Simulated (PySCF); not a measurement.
**O2Se (selenium dioxide): B2PLYP/STO-3G**

What is the vertical ionisation energy of O2Se (selenium dioxide) at B2PLYP/STO-3G? 

The results are computed with PySCF 2.14.0.

## 1. Starting point

O2Se has 3 atoms, charge 0, and is taken as a singlet. As SMILES, `O=[Se]=O`. The shape is that of a PBE0-D4/def2-TZVP optimisation.

Bond lengths: O1–Se2 1.599 Å, Se2–O3 1.599 Å. Angles: O1–Se2–O3 113.8°.

## 2. A single-point energy at B2PLYP/STO-3G

The input, input.py:

```python
from pyscf import gto, dft, mp

mol = gto.Mole()
mol.atom = 'O 0.450000 -1.291360 0.094840; Se -0.515880 -0.067700 -0.261270; O 0.065880 1.359070 0.166440'
mol.basis = 'sto-3g'
mol.max_memory = 1860
mol.charge = 0
mol.spin = 0
mol.verbose = 3
mol.build()

mf = dft.RKS(mol)
mf.xc = '0.53*HF + 0.47*B88, 0.73*LYP'
mf.grids.level = 5
mf.conv_tol = 1e-10
mf.kernel()
if not mf.converged:
    mf = mf.newton().run(mf.mo_coeff, mf.mo_occ)

pt = mp.MP2(mf, frozen=11).run()
e_final = mf.e_tot + 0.27 * pt.e_corr
print('PT2 part  %.8f' % (0.27 * pt.e_corr))
print('Final energy', e_final)
```

The run is started by

```sh
$ OMP_NUM_THREADS=1 python input.py
```

What it wrote:

```text
converged SCF energy = -2522.46816038005
E(RMP2) = -2522.83868259234  E_corr = -0.370522212295698
E(SCS-RMP2) = -2522.83281426806  E_corr = -0.36465388801101
PT2 part  -0.10004100
Final energy -2522.5682013773676
```

Wall time 3.3 s (1 thread of AMD EPYC 7R13 (Zen 3), shared host); peak memory 0.23 GiB.

## 3. The doublet cation at the same level

The input, run.py:

```python
from pyscf import gto, dft, mp

mol = gto.Mole()
mol.atom = '''
O      0.850377    -2.440317     0.179222
Se    -0.974872    -0.127934    -0.493729
O      0.124495     2.568270     0.314526
'''
mol.basis = 'sto-3g'
mol.verbose = 4
mol.spin = 1
mol.charge = 1
mol.max_memory = 1860
mol.unit = 'bohr'
mol.build()

mf = dft.UKS(mol)
mf.xc = '0.53*HF + 0.47*B88, 0.73*LYP'
mf.grids.level = 5
mf.conv_tol = 1e-10
mf.kernel()
if not mf.converged:
    mf = mf.newton().run(mf.mo_coeff, mf.mo_occ)

pt = mp.MP2(mf, frozen=11).run()
e_final = mf.e_tot + 0.27 * pt.e_corr
print('PT2 part  %.8f' % (0.27 * pt.e_corr))
print('Final energy', e_final)
```

The run is started by

```sh
$ OMP_NUM_THREADS=1 python run.py
```

What it wrote:

```text
PySCF version 2.14.0

[INPUT] num. atoms = 3
[INPUT] num. electrons = 49
[INPUT] charge = 1
[INPUT] spin (= nelec alpha-beta = 2S) = 1
[INPUT] symmetry False subgroup None
[INPUT] Mole.unit = bohr
[INPUT] Symbol           X                Y                Z      unit          X                Y                Z       unit  Magmom
[INPUT]  1 O      0.450000129091  -1.291360143821   0.094840198096 AA    0.850377000000  -2.440317000000   0.179222000000 Bohr   0.0
[INPUT]  2 Se    -0.515880045964  -0.067699757302  -0.261270135170 AA   -0.974872000000  -0.127934000000  -0.493729000000 Bohr   0.0
[INPUT]  3 O      0.065879916873   1.359069955490   0.166439991442 AA    0.124495000000   2.568270000000   0.314526000000 Bohr   0.0

nuclear repulsion = 192.664789050942
number of shells = 14
number of NR pGTOs = 84
number of NR cGTOs = 28
basis = sto-3g
ecp = {}

******** <class 'pyscf.dft.uks.UKS'> ********
method = UKS
initial guess = minao
damping factor = 0
level_shift factor = 0
DIIS = <class 'pyscf.scf.diis.CDIIS'>
diis_start_cycle = 1
diis_space = 8
diis_damp = 0
SCF conv_tol = 1e-10
SCF conv_tol_grad = None
SCF max_cycles = 50
direct_scf = True
direct_scf_tol = 1e-13
number electrons alpha = 25  beta = 24
XC library pyscf.dft.libxc version 7.0.0
    S. Lehtola, C. Steigemann, M. J.T. Oliveira, and M. A.L. Marques.,  SoftwareX 7, 1–5 (2018)
XC functionals = 0.53*HF + 0.47*B88, 0.73*LYP
    A. D. Becke.,  Phys. Rev. A 38, 3098 (1988)
    C. Lee, W. Yang, and R. G. Parr.,  Phys. Rev. B 37, 785 (1988)
    B. Miehlich, A. Savin, H. Stoll, and H. Preuss.,  Chem. Phys. Lett. 157, 200 (1989)
radial grids:
    Treutler-Ahlrichs [JCP 102, 346 (1995); DOI:10.1063/1.469408] (M4) radial grids

becke partition: Becke, JCP 88, 2547 (1988); DOI:10.1063/1.454033
pruning grids: <function nwchem_prune>
grids dens level: 5
symmetrized grids: False
atomic radii adjust function: <function treutler_atomic_radii_adjust>
small_rho_cutoff = 0
Set gradient conv threshold to 1e-05
tot grids = 130696
init E= -2519.82327502075
[... the frontier-level lines of each cycle are left out ...]


cycle= 1 E= -2522.13190063861  delta_E= -2.31  |g|= 0.267  |ddm|= 2.14
cycle= 2 E= -2522.14027609417  delta_E= -0.00838  |g|= 0.263  |ddm|= 0.839
cycle= 3 E= -2522.19531399844  delta_E= -0.055  |g|= 0.0237  |ddm|= 0.411
cycle= 4 E= -2522.19646920039  delta_E= -0.00116  |g|= 0.00847  |ddm|= 0.0802
cycle= 5 E= -2522.19671794825  delta_E= -0.000249  |g|= 0.00244  |ddm|= 0.0496
cycle= 6 E= -2522.19673079614  delta_E= -1.28e-05  |g|= 0.00456  |ddm|= 0.0138
cycle= 7 E= -2522.19674589324  delta_E= -1.51e-05  |g|= 0.00104  |ddm|= 0.00634
cycle= 8 E= -2522.1967508068  delta_E= -4.91e-06  |g|= 0.000225  |ddm|= 0.00747
cycle= 9 E= -2522.19675108324  delta_E= -2.76e-07  |g|= 5.95e-05  |ddm|= 0.00195
cycle= 10 E= -2522.1967510948  delta_E= -1.16e-08  |g|= 2.45e-05  |ddm|= 0.000322
cycle= 11 E= -2522.19675109895  delta_E= -4.16e-09  |g|= 2.8e-05  |ddm|= 0.000159
cycle= 12 E= -2522.19675109584  delta_E= 3.11e-09  |g|= 2.32e-05  |ddm|= 0.000119
cycle= 13 E= -2522.19675109207  delta_E= 3.77e-09  |g|= 1.14e-05  |ddm|= 0.00025
cycle= 14 E= -2522.19675109157  delta_E= 4.99e-10  |g|= 5.4e-06  |ddm|= 0.000152
cycle= 15 E= -2522.19675109153  delta_E= 4.18e-11  |g|= 5.93e-06  |ddm|= 1.82e-05
Extra cycle  E= -2522.19675109169  delta_E= -1.69e-10  |g|= 1.22e-05  |ddm|= 3.41e-05
converged SCF energy = -2522.19675109169  <S^2> = 0.79843745  2S+1 = 2.0478647

******** <class 'pyscf.mp.ump2.UMP2'> ********
nocc = (np.int64(14), np.int64(13)), nmo = (17, 17)
frozen orbitals 11
E(UMP2) = -2522.61476876416  E_corr = -0.418017672469098
E(SCS-UMP2) = -2522.58552564654  E_corr = -0.388774554847924
E_corr(same-spin) = -0.130207675517299
E_corr(oppo-spin) = -0.287809996951798
PT2 part  -0.11286477
Final energy -2522.3096158632616
```

Wall time 6.9 s (1 thread of AMD EPYC 7R13 (Zen 3), shared host); peak memory 0.24 GiB.

## 4. What came out

Level: B2PLYP/STO-3G, 11 core orbitals frozen.

```
                                                                quantity           value
                                              singlet O2Se: total energy  -2522.56820 Eh
                                             singlet O2Se: dipole moment          1.55 D
                         singlet O2Se: HOMO energy (SCF part's orbitals)        -5.33 eV
                         singlet O2Se: LUMO energy (SCF part's orbitals)         1.43 eV
                       singlet O2Se: HOMO–LUMO gap (SCF part's orbitals)         6.76 eV
                                            doublet cation: total energy  -2522.30962 Eh
doublet cation: HOMO energy (SCF part's orbitals) (highest over α and β)       -15.42 eV
 doublet cation: LUMO energy (SCF part's orbitals) (lowest over α and β)        -9.16 eV
                                                    doublet cation: ⟨S²⟩           0.798
                      vertical ionisation energy (to the doublet cation)        7.036 eV
```

What this shows: The vertical ionisation energy comes to 7.04 eV (162 kcal/mol). The negative HOMO energy of the first species, 5.33 eV, lies 1.71 eV below that difference.
